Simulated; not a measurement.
# C2H4FNSi: one molecule under many settings

How do the results and run time of C2H4FNSi respond when the settings are drawn wide?

Method: the settings change from run to run; program: unnamed code, Gaussian basis.

## Step 1: The geometry

The structure was relaxed beforehand with PBE0-D4 in a triple-zeta def2 set.

SMILES `FC1=C[SiH2]N1`, 9 atoms, charge 0, spin multiplicity 1.

Atoms are counted from 1 here; the program's logs count them from 0.

Bond lengths: F1–C2 1.323 Å, C2–C3 1.347 Å, C2–N5 1.390 Å, C3–Si4 1.831 Å, C3–H6 1.075 Å, Si4–N5 1.791 Å, Si4–H7 1.484 Å, Si4–H8 1.483 Å, N5–H9 1.011 Å. Angles: F1–C2–C3 129.5°, F1–C2–N5 118.2°, C3–C2–N5 112.3°, C2–C3–Si4 84.6°, C2–C3–H6 129.0°, Si4–C3–H6 146.1°, C3–Si4–N5 77.7°, C3–Si4–H7 118.6°, C3–Si4–H8 120.8°, N5–Si4–H7 112.6°, N5–Si4–H8 113.5°, H7–Si4–H8 109.7°, C2–N5–Si4 85.0°, C2–N5–H9 117.5°, Si4–N5–H9 127.7°.

Coordinates:

```mol
C2H4FNSi
  3D, bonds by distance, orders not assigned

  9  9  0  0  0  0  0  0  0  0999 V2000
    0.3956    1.3143    1.9144 F   0  0
    0.2621    0.5317    0.8565 C   0  0
    1.1979    0.0910   -0.0061 C   0  0
   -0.2166   -0.6697   -0.8845 Si  0  0
   -0.9993    0.0240    0.5693 N   0  0
    2.2679    0.1827    0.0511 H   0  0
   -0.6931   -0.0424   -2.1421 H   0  0
   -0.3466   -2.1434   -0.9808 H   0  0
   -1.7795    0.6654    0.6052 H   0  0
  1  2  8  0
  2  3  8  0
  3  4  8  0
  4  5  8  0
  3  6  8  0
  4  7  8  0
  4  8  8  0
  5  9  8  0
  2  5  8  0
M  END
```

## Step 2: LC-wPBE/cc-pVDZ

Options: atoms shaken by 0.03 Å.

File in.yaml:

```yaml
crystal:
  periodic: [false, false, false]
  atoms:
    - {symbol: F, position_ang: [0.363590, 1.300576, 1.897758]}
    - {symbol: C, position_ang: [0.301393, 0.556803, 0.876257]}
    - {symbol: C, position_ang: [1.222791, 0.102500, 0.026346]}
    - {symbol: Si, position_ang: [-0.223795, -0.682041, -0.868107]}
    - {symbol: N, position_ang: [-1.006015, 0.046681, 0.553635]}
    - {symbol: H, position_ang: [2.319469, 0.166751, 0.080416]}
    - {symbol: H, position_ang: [-0.690905, -0.001178, -2.109001]}
    - {symbol: H, position_ang: [-0.354637, -2.134881, -1.019745]}
    - {symbol: H, position_ang: [-1.795464, 0.696498, 0.647549]}
basis:
  gaussian: {orbitals: cc-pVDZ}
hamiltonian: {xc: {name: LC-wPBE}}
output: {forces: true}
```

On the command line:

```
dft run in.yaml --threads 2 --pin off --events-out ev --progress --plain --max-ram 4352MiB
```

What it wrote, shortened:

```text
Functional definition: LC-wPBE
  name "LC-wPBE"
  cite "Vydrov & Scuseria, J. Chem. Phys. 125, 234109 (2006) doi:10.1063/1.2409292"
  cite "Heyd & Scuseria, J. Chem. Phys. 120, 7274 (2004) doi:10.1063/1.1668634"
  cite "Ernzerhof & Perdew, J. Chem. Phys. 109, 3313 (1998) doi:10.1063/1.476928"
  cite "Perdew, Burke & Ernzerhof, Phys. Rev. Lett. 77, 3865 (1996) doi:10.1103/PhysRevLett.77.3865"
  parent pbe
[...]
1164 factors; their error is unknown
347 factors; integrals over basis functions are off by at most 1.9e-5 eV
[...]
mean field -14216.12723292 eV, -522.4330397727 hartree, gradient 2.7e-5 eV, S^2 0.000000; 0 other end points of the search recorded, 0 dependent functions left out
[...]
reference -14216.12723293 eV, -522.4330397729 hartree; 23, 23 occupied and 71, 71 virtual orbitals, 1164 factors
Total energy: -14216.12723293 eV, -522.4330397729 hartree
Atom 0 at     0.363590     1.300576     1.897758 Å, force     0.525952     1.886120     2.472702 eV/Å
Atom 1 at     0.301393     0.556803     0.876257 Å, force    -2.225743    -1.788851    -1.928649 eV/Å
Atom 2 at     1.222791     0.102500     0.026346 Å, force     0.651214    -0.595074    -0.663561 eV/Å
Atom 3 at    -0.223795    -0.682041    -0.868107 Å, force     0.374980     0.775559    -0.293316 eV/Å
Atom 4 at    -1.006015     0.046681     0.553635 Å, force     0.747023     0.578074     0.754130 eV/Å
Atom 5 at     2.319469     0.166751     0.080416 Å, force    -0.559854     0.016633    -0.019255 eV/Å
Atom 6 at    -0.690905    -0.001178    -2.109001 Å, force     0.073285    -0.078441    -0.153921 eV/Å
Atom 7 at    -0.354637    -2.134881    -1.019745 Å, force    -0.010963    -0.462451     0.043273 eV/Å
Atom 8 at    -1.795464     0.696498     0.647549 Å, force     0.424105    -0.331570    -0.211402 eV/Å
Dipole moment:    -0.134882     0.046773    -0.137143 e Å
```

It took 2 s on 2 threads of Arm Neoverse V1, shared host.

Largest force 3.446 eV/Å, dipole 0.95 D.

## Step 3: wB97/x2c-TZVPPall

Options: a grid of angular degree 23.

File in.yaml:

```yaml
crystal:
  periodic: [false, false, false]
  atoms:
    - {symbol: F, position_ang: [0.395580, 1.314288, 1.914442]}
    - {symbol: C, position_ang: [0.262096, 0.531730, 0.856466]}
    - {symbol: C, position_ang: [1.197942, 0.091041, -0.006124]}
    - {symbol: Si, position_ang: [-0.216597, -0.669749, -0.884529]}
    - {symbol: N, position_ang: [-0.999272, 0.024008, 0.569262]}
    - {symbol: H, position_ang: [2.267941, 0.182732, 0.051145]}
    - {symbol: H, position_ang: [-0.693077, -0.042354, -2.142141]}
    - {symbol: H, position_ang: [-0.346634, -2.143439, -0.980754]}
    - {symbol: H, position_ang: [-1.779480, 0.665444, 0.605233]}
basis:
  gaussian: {orbitals: x2c-TZVPPall, final_grid: {core_spheres: 8, valence_spheres: 7, degree: 23}}
hamiltonian: {xc: {name: wB97}}
output: {forces: true}
```

Launched as before.

What it wrote, shortened:

```text
Functional definition: wB97
  name "wB97"
  cite "Chai & Head-Gordon, J. Chem. Phys. 128, 084106 (2008) doi:10.1063/1.2834918"
  cite "Becke, J. Chem. Phys. 107, 8554 (1997) doi:10.1063/1.475007"
[...]
  # The coefficients of nought are those of the uniform gas.
[...]
      + integral(e_c_pw_opposite_spin*poly(b97_u_opposite, 1, cos1, cos2, cos3, cos4))
1209 factors; their error is unknown
366 factors; integrals over basis functions are off by at most 2.8e-5 eV
[...]
mean field -14245.04041827 eV, -523.4955797364 hartree, gradient 2.2e-5 eV, S^2 0.000000; 0 other end points of the search recorded, 0 dependent functions left out
[...]
reference -14245.04040859 eV, -523.4955793803 hartree; 23, 23 occupied and 199, 199 virtual orbitals, 1209 factors
Total energy: -14245.04040859 eV, -523.4955793803 hartree
Relativity: scalar
Atom 0 at     0.395580     1.314288     1.914442 Å, force     0.034470     0.264778     0.355018 eV/Å
Atom 1 at     0.262096     0.531730     0.856466 Å, force     0.213263    -0.221112    -0.335606 eV/Å
Atom 2 at     1.197942     0.091041    -0.006124 Å, force    -0.142955    -0.048875    -0.026955 eV/Å
Atom 3 at    -0.216597    -0.669749    -0.884529 Å, force     0.008384    -0.036093    -0.005212 eV/Å
Atom 4 at    -0.999272     0.024008     0.569262 Å, force    -0.264326    -0.025197    -0.083778 eV/Å
Atom 5 at     2.267941     0.182732     0.051145 Å, force     0.025987     0.033870     0.006587 eV/Å
Atom 6 at    -0.693077    -0.042354    -2.142141 Å, force     0.037079    -0.045368     0.081731 eV/Å
Atom 7 at    -0.346634    -2.143439    -0.980754 Å, force     0.018957     0.105789    -0.008321 eV/Å
Atom 8 at    -1.779480     0.665444     0.605233 Å, force     0.069142    -0.027792     0.016535 eV/Å
Dipole moment:    -0.148892     0.009621    -0.261264 e Å
```

Run time: 4 s. Hardware: 2 threads of Arm Neoverse V1, shared host; peak memory 0.36 GiB.

Largest force 0.455 eV/Å, dipole 1.45 D.

## Step 4: B97M-V/def2-SVP

This run has a point charge of 1.00 e beside it, relativity set to none.

in.yaml: that of step 3 with these lines changed.

```diff
@@ -13,4 +13,3 @@
 basis:
-  gaussian: {orbitals: x2c-TZVPPall, final_grid: {core_spheres: 8, valence_spheres: 7, degree: 23}}
-hamiltonian: {xc: {name: wB97}}
-output: {forces: true}
+  gaussian: {orbitals: def2-SVP, point_charges: [{charge: 1.00, position_ang: [5.250, 0.531, 0.549]}]}
+hamiltonian: {xc: {name: B97M-V}, pseudopotentials: {relativity: none}}
```

The command is unchanged.

What it wrote, shortened:

```text
Functional definition: B97M-V
  name "B97M-V"
  cite "Mardirossian & Head-Gordon, J. Chem. Phys. 142, 074111 (2015) doi:10.1063/1.4907719"
  cite "Becke, J. Chem. Phys. 107, 8554 (1997) doi:10.1063/1.475007"
  cite "Vydrov & Van Voorhis, J. Chem. Phys. 133, 244103 (2010) doi:10.1063/1.3521275"
  # Of w^i u^j: cxij and so on, Table III.
[...]
  gx(w, u) = cx00 + cx01*u + cx02*u^2 + (cx10 + cx11*u)*w
  gss(w, u) = css00 + css02*u^2 + css10*w + (css32*w^3 + css42*w^4)*u^2
  gos(w, u) = cos00 + cos01*u + cos03*u^3 + cos10*w + cos32*w^3*u^2
[...]
      + integral(e_c_pw_mod_opposite_spin*gos(b97_w_opposite, b97_u_opposite)) + vv10(b, c)
1064 factors; their error is unknown
[...]
mean field -14212.03704551 eV, -522.2827281577 hartree, gradient 4.8e-5 eV, S^2 0.000000; 0 other end points of the search recorded, 0 dependent functions left out
reference -14212.03708923 eV, -522.2827297644 hartree; 23, 23 occupied and 71, 71 virtual orbitals, 1064 factors
Total energy: -14212.03708923 eV, -522.2827297644 hartree
```

Run time: 5.5 s. Hardware: 2 threads of Arm Neoverse V1, shared host.

## Step 5: RPA/6-31G

This run has charge +1, multiplicity 2, relativity set to none, correlated electrons set to all.

in.yaml: that of step 4 with these lines changed.

```diff
@@ -13,3 +13,6 @@
 basis:
-  gaussian: {orbitals: def2-SVP, point_charges: [{charge: 1.00, position_ang: [5.250, 0.531, 0.549]}]}
-hamiltonian: {xc: {name: B97M-V}, pseudopotentials: {relativity: none}}
+  gaussian: {orbitals: 6-31G}
+total_charge: 1
+magnetization: {spin_polarized: true, initial_magnetization: 1}
+hamiltonian: {xc: {name: HF}, pseudopotentials: {relativity: none}}
+correlation: {method: rpa, electrons: all}
```

Launched as before.

What it wrote:

```text
Functional definition: HF
  name "HF"
  cite "Fock, Z. Phys. 61, 126 (1930) doi:10.1007/BF01340294"
  parent pbe
  exchange = exact_x
  correlation = 0
729 factors; integrals over basis functions are off by at most 2.1e-4 eV
mean field evaluation 1: about -14155.4103 eV, gradient 3.0e1 eV
mean field evaluation 2: about -14155.4220 eV, gradient 3.0e1 eV
mean field evaluation 4: about -14160.1570 eV, gradient 3.1e0 eV
mean field evaluation 8: about -14160.4317 eV, gradient 7.9e-1 eV
mean field evaluation 16: about -14160.5242 eV, gradient 4.6e-5 eV
mean field -14160.52424359 eV, -520.3896676039 hartree, gradient 2.6e-6 eV, S^2 0.894845; 2 other end points of the search recorded, 0 dependent functions left out
reference -14160.52424359 eV, -520.3896676039 hartree; 23, 22 occupied and 34, 35 virtual orbitals, 729 factors
Total energy: -14173.43050330 eV, -520.8639639000 hartree
```

Run time: 1 s. Hardware: 2 threads of Arm Neoverse V1, shared host.

⟨S²⟩ 0.895. The spin excess of 0.14 shows a contaminated determinant.

## Step 6: wB97X-V/def2-SVP

This run has charge +1, multiplicity 2.

in.yaml: that of step 5 with these lines changed.

```diff
@@ -13,6 +13,6 @@
 basis:
-  gaussian: {orbitals: 6-31G}
+  gaussian: {orbitals: def2-SVP}
 total_charge: 1
 magnetization: {spin_polarized: true, initial_magnetization: 1}
-hamiltonian: {xc: {name: HF}, pseudopotentials: {relativity: none}}
-correlation: {method: rpa, electrons: all}
+hamiltonian: {xc: {name: wB97X-V}}
+output: {forces: true}
```

The command is unchanged.

What it wrote, shortened:

```text
Functional definition: wB97X-V
  name "wB97X-V"
  cite "Mardirossian & Head-Gordon, Phys. Chem. Chem. Phys. 16, 9904 (2014) doi:10.1039/C3CP54374A"
  cite "Becke, J. Chem. Phys. 107, 8554 (1997) doi:10.1063/1.475007"
  cite "Vydrov & Van Voorhis, J. Chem. Phys. 133, 244103 (2010) doi:10.1063/1.3521275"
[...]
      + integral(e_c_pw_opposite_spin*poly(b97_u_opposite, cos0, cos1)) + vv10(b, c)
938 factors; integrals over basis functions are off by at most 1.5e-3 eV
264 factors; integrals over basis functions are off by at most 5.4e-6 eV
[...]
mean field -14203.39231985 eV, -521.9650403493 hartree, gradient 8.0e-5 eV, S^2 0.766769; 0 other end points of the search recorded, 0 dependent functions left out
[...]
reference -14203.39231842 eV, -521.9650402967 hartree; 23, 22 occupied and 71, 72 virtual orbitals, 938 factors
Total energy: -14203.39231842 eV, -521.9650402967 hartree
Atom 0 at     0.395580     1.314288     1.914442 Å, force     0.070071    -0.756777    -1.396477 eV/Å
Atom 1 at     0.262096     0.531730     0.856466 Å, force    -3.579268     1.706092     4.578536 eV/Å
Atom 2 at     1.197942     0.091041    -0.006124 Å, force     1.448991    -1.092253    -1.024202 eV/Å
Atom 3 at    -0.216597    -0.669749    -0.884529 Å, force    -0.961229    -2.286531    -2.881932 eV/Å
Atom 4 at    -0.999272     0.024008     0.569262 Å, force     3.035688     1.739659    -0.501956 eV/Å
Atom 5 at     2.267941     0.182732     0.051145 Å, force     0.653563     0.324573    -0.101237 eV/Å
Atom 6 at    -0.693077    -0.042354    -2.142141 Å, force     0.169880     0.230022     0.194082 eV/Å
Atom 7 at    -0.346634    -2.143439    -0.980754 Å, force     0.176485     0.114637     0.247637 eV/Å
Atom 8 at    -1.779480     0.665444     0.605233 Å, force    -1.014181     0.020578     0.885548 eV/Å
Dipole moment:    -0.066250    -0.078195    -0.398414 e Å
```

Wall time 15 s (2 threads of Arm Neoverse V1, shared host); peak memory 0.37 GiB.

Largest force 6.057 eV/Å, ⟨S²⟩ 0.767.

## Step 7: HSE06/pcseg-2

Options: charge -1, multiplicity 2, finite nuclei, high accuracy.

in.yaml: that of step 6 with these lines changed.

```diff
@@ -13,6 +13,6 @@
 basis:
-  gaussian: {orbitals: def2-SVP}
-total_charge: 1
+  gaussian: {orbitals: pcseg-2, nuclear_model: gaussian}
+total_charge: -1
 magnetization: {spin_polarized: true, initial_magnetization: 1}
-hamiltonian: {xc: {name: wB97X-V}}
-output: {forces: true}
+hamiltonian: {xc: {name: HSE06}}
+accuracy: high
```

Same command.

What it wrote, shortened:

```text
Functional definition: HSE06
  name "HSE06"
  cite "Heyd, Scuseria & Ernzerhof, J. Chem. Phys. 118, 8207 (2003) doi:10.1063/1.1564060"
  cite "Krukau, Vydrov, Izmaylov & Scuseria, J. Chem. Phys. 125, 224106 (2006) doi:10.1063/1.2404663"
  cite "Heyd & Scuseria, J. Chem. Phys. 120, 7274 (2004) doi:10.1063/1.1668634"
  cite "Ernzerhof & Perdew, J. Chem. Phys. 109, 3313 (1998) doi:10.1063/1.476928"
  cite "Perdew, Burke & Ernzerhof, Phys. Rev. Lett. 77, 3865 (1996) doi:10.1103/PhysRevLett.77.3865"
  parent pbe
[...]
  # The whole range is PBE's own exchange, as in plane waves. The composition of these papers is wPBEh.
[...]
3812 factors; integrals over basis functions are off by at most 4.4e-9 eV
103 factors; integrals over basis functions are off by at most 1.5e-9 eV
[...]
mean field -14213.84366111 eV, -522.3491200566 hartree, gradient 4.8e-8 eV, S^2 0.751884; 8 other end points of the search recorded, 0 dependent functions left out
reference -14213.84366531 eV, -522.3491202109 hartree; 24, 23 occupied and 186, 187 virtual orbitals, 3812 factors
Total energy: -14213.84366531 eV, -522.3491202109 hartree
```

Run time: 45 s. Hardware: 2 threads of Arm Neoverse V1, shared host; peak memory 1.5 GiB.

⟨S²⟩ 0.752.

## Step 8: wB97/6-31G*

Options: atoms shaken by 0.08 Å, the search for lower states set to light.

File in.yaml:

```yaml
crystal:
  periodic: [false, false, false]
  atoms:
    - {symbol: F, position_ang: [0.327947, 1.292034, 1.975203]}
    - {symbol: C, position_ang: [0.261391, 0.403366, 0.931584]}
    - {symbol: C, position_ang: [1.209456, 0.179286, -0.115744]}
    - {symbol: Si, position_ang: [-0.152081, -0.551039, -1.004740]}
    - {symbol: N, position_ang: [-1.098743, -0.012753, 0.490094]}
    - {symbol: H, position_ang: [2.242507, 0.209969, 0.146422]}
    - {symbol: H, position_ang: [-0.796865, -0.162816, -2.110148]}
    - {symbol: H, position_ang: [-0.377591, -2.198395, -1.044029]}
    - {symbol: H, position_ang: [-1.737272, 0.583070, 0.537029]}
basis:
  gaussian: {orbitals: "6-31G*"}
hamiltonian: {xc: {name: wB97}}
scf: {lower_state_search: light}
output: {forces: true}
```

Launched as before.

What it wrote, shortened:

```text
Functional definition: wB97
  name "wB97"
  cite "Chai & Head-Gordon, J. Chem. Phys. 128, 084106 (2008) doi:10.1063/1.2834918"
  cite "Becke, J. Chem. Phys. 107, 8554 (1997) doi:10.1063/1.475007"
[...]
  # The coefficients of nought are those of the uniform gas.
[...]
      + integral(e_c_pw_opposite_spin*poly(b97_u_opposite, 1, cos1, cos2, cos3, cos4))
1012 factors; their error is unknown
325 factors; integrals over basis functions are off by at most 1.1e-5 eV
[...]
mean field -14218.57654566 eV, -522.5230503556 hartree, gradient 9.1e-6 eV, S^2 0.000000; 0 other end points of the search recorded, 0 dependent functions left out
[...]
reference -14218.57653813 eV, -522.5230500791 hartree; 23, 23 occupied and 64, 64 virtual orbitals, 1012 factors
Total energy: -14218.57653813 eV, -522.5230500791 hartree
Atom 0 at     0.327947     1.292034     1.975203 Å, force     0.250182    -1.813409    -0.876392 eV/Å
Atom 1 at     0.261391     0.403366     0.931584 Å, force    -2.056163     1.882999    -3.079643 eV/Å
Atom 2 at     1.209456     0.179286    -0.115744 Å, force    -1.741014     0.309562     3.789290 eV/Å
Atom 3 at    -0.152081    -0.551039    -1.004740 Å, force    -0.710410    -4.544535     3.459811 eV/Å
Atom 4 at    -1.098743    -0.012753     0.490094 Å, force    11.397578    -6.858002    -0.077925 eV/Å
Atom 5 at     2.242507     0.209969     0.146422 Å, force     0.832631     0.029299    -0.519292 eV/Å
Atom 6 at    -0.796865    -0.162816    -2.110148 Å, force    -1.347561     1.692755    -3.318666 eV/Å
Atom 7 at    -0.377591    -2.198395    -1.044029 Å, force     0.711428     2.150641    -0.062868 eV/Å
Atom 8 at    -1.737272     0.583070     0.537029 Å, force    -7.336672     7.150690     0.685684 eV/Å
Dipole moment:     0.021881     0.202623    -0.265448 e Å
```

It took 4.7 s on 2 threads of Arm Neoverse V1, shared host.

Largest force 13.302 eV/Å, dipole 1.61 D.

## Step 9: B3LYP5/def2-SVP

This run has charge -1, multiplicity 2, finite nuclei, high accuracy.

File in.yaml:

```yaml
crystal:
  periodic: [false, false, false]
  atoms:
    - {symbol: F, position_ang: [0.395580, 1.314288, 1.914442]}
    - {symbol: C, position_ang: [0.262096, 0.531730, 0.856466]}
    - {symbol: C, position_ang: [1.197942, 0.091041, -0.006124]}
    - {symbol: Si, position_ang: [-0.216597, -0.669749, -0.884529]}
    - {symbol: N, position_ang: [-0.999272, 0.024008, 0.569262]}
    - {symbol: H, position_ang: [2.267941, 0.182732, 0.051145]}
    - {symbol: H, position_ang: [-0.693077, -0.042354, -2.142141]}
    - {symbol: H, position_ang: [-0.346634, -2.143439, -0.980754]}
    - {symbol: H, position_ang: [-1.779480, 0.665444, 0.605233]}
basis:
  gaussian: {orbitals: def2-SVP, nuclear_model: gaussian}
total_charge: -1
magnetization: {spin_polarized: true, initial_magnetization: 1}
hamiltonian: {xc: {name: B3LYP5}}
accuracy: high
output: {forces: true}
```

The command is unchanged.

What it wrote, shortened:

```text
Functional definition: B3LYP5
  name "B3LYP5"
  cite "Stephens, Devlin, Chabalowski & Frisch, J. Phys. Chem. 98, 11623 (1994) doi:10.1021/j100096a001"
  cite "Becke, Phys. Rev. A 38, 3098 (1988) doi:10.1103/PhysRevA.38.3098"
  cite "Lee, Yang & Parr, Phys. Rev. B 37, 785 (1988) doi:10.1103/PhysRevB.37.785"
  cite "Vosko, Wilk & Nusair, Can. J. Phys. 58, 1200 (1980) doi:10.1139/p80-159"
[...]
2160 factors; integrals over basis functions are off by at most 3.4e-9 eV
[...]
mean field -14208.73690015 eV, -522.1614500528 hartree, gradient 8.1e-8 eV, S^2 0.752309; 5 other end points of the search recorded, 0 dependent functions left out
[...]
reference -14208.73693886 eV, -522.1614514753 hartree; 24, 23 occupied and 70, 71 virtual orbitals, 2160 factors
Total energy: -14208.73693886 eV, -522.1614514753 hartree
Atom 0 at     0.395580     1.314288     1.914442 Å, force     0.201459     1.075230     1.435159 eV/Å
Atom 1 at     0.262096     0.531730     0.856466 Å, force     0.113070    -0.272855    -0.449159 eV/Å
Atom 2 at     1.197942     0.091041    -0.006124 Å, force     0.098776     0.627768     1.175581 eV/Å
Atom 3 at    -0.216597    -0.669749    -0.884529 Å, force     0.319586    -2.210880    -3.837787 eV/Å
Atom 4 at    -0.999272     0.024008     0.569262 Å, force     0.231841     0.276532     1.658226 eV/Å
Atom 5 at     2.267941     0.182732     0.051145 Å, force     0.455369    -0.011641     0.011096 eV/Å
Atom 6 at    -0.693077    -0.042354    -2.142141 Å, force    -0.484669     0.248755    -0.070754 eV/Å
Atom 7 at    -0.346634    -2.143439    -0.980754 Å, force    -0.227867    -0.270497     0.153132 eV/Å
Atom 8 at    -1.779480     0.665444     0.605233 Å, force    -0.707565     0.537587    -0.075493 eV/Å
Dipole moment:     0.137340     0.557232     0.709757 e Å
```

Wall time 20 s (2 threads of Arm Neoverse V1, shared host); peak memory 0.54 GiB.

Largest force 4.441 eV/Å, ⟨S²⟩ 0.752.

## Step 10: The runs in one table

```csv
level,charge,multiplicity,geometry,functions,energy (eV),time
LC-wPBE/cc-pVDZ,0,1,shaken,94,-14216.127,2 s
wB97/x2c-TZVPPall,0,1,relaxed,222,-14245.040,4 s
B97M-V/def2-SVP,0,1,"relaxed, point charge",94,-14212.037,5.5 s
RPA/6-31G,1,2,relaxed,57,-14173.431,1 s
wB97X-V/def2-SVP,1,2,relaxed,94,-14203.392,15 s
HSE06/pcseg-2,-1,2,relaxed,210,-14213.844,45 s
wB97/6-31G*,0,1,shaken,87,-14218.577,4.7 s
B3LYP5/def2-SVP,-1,2,relaxed,94,-14208.737,20 s
```

## Step 11: Results

| quantity | value |
| --- | --- |
| runs | 8 |
| quickest | RPA/6-31G, 1 s |
| slowest | HSE06/pcseg-2, 45 s |

The runs differ in state or geometry as well as level, so their energies can't be set against each other. HSE06/pcseg-2 took 45 times as long as RPA/6-31G. The jobs differ in tasks and options as well as level. At the PBE0-D4/def2-TZVP geometry and in the same state, runs without warnings or point charges leave forces up to 0.45 eV/Å (wB97/x2c-TZVPPall), against 13.3 eV/Å where the atoms were moved.
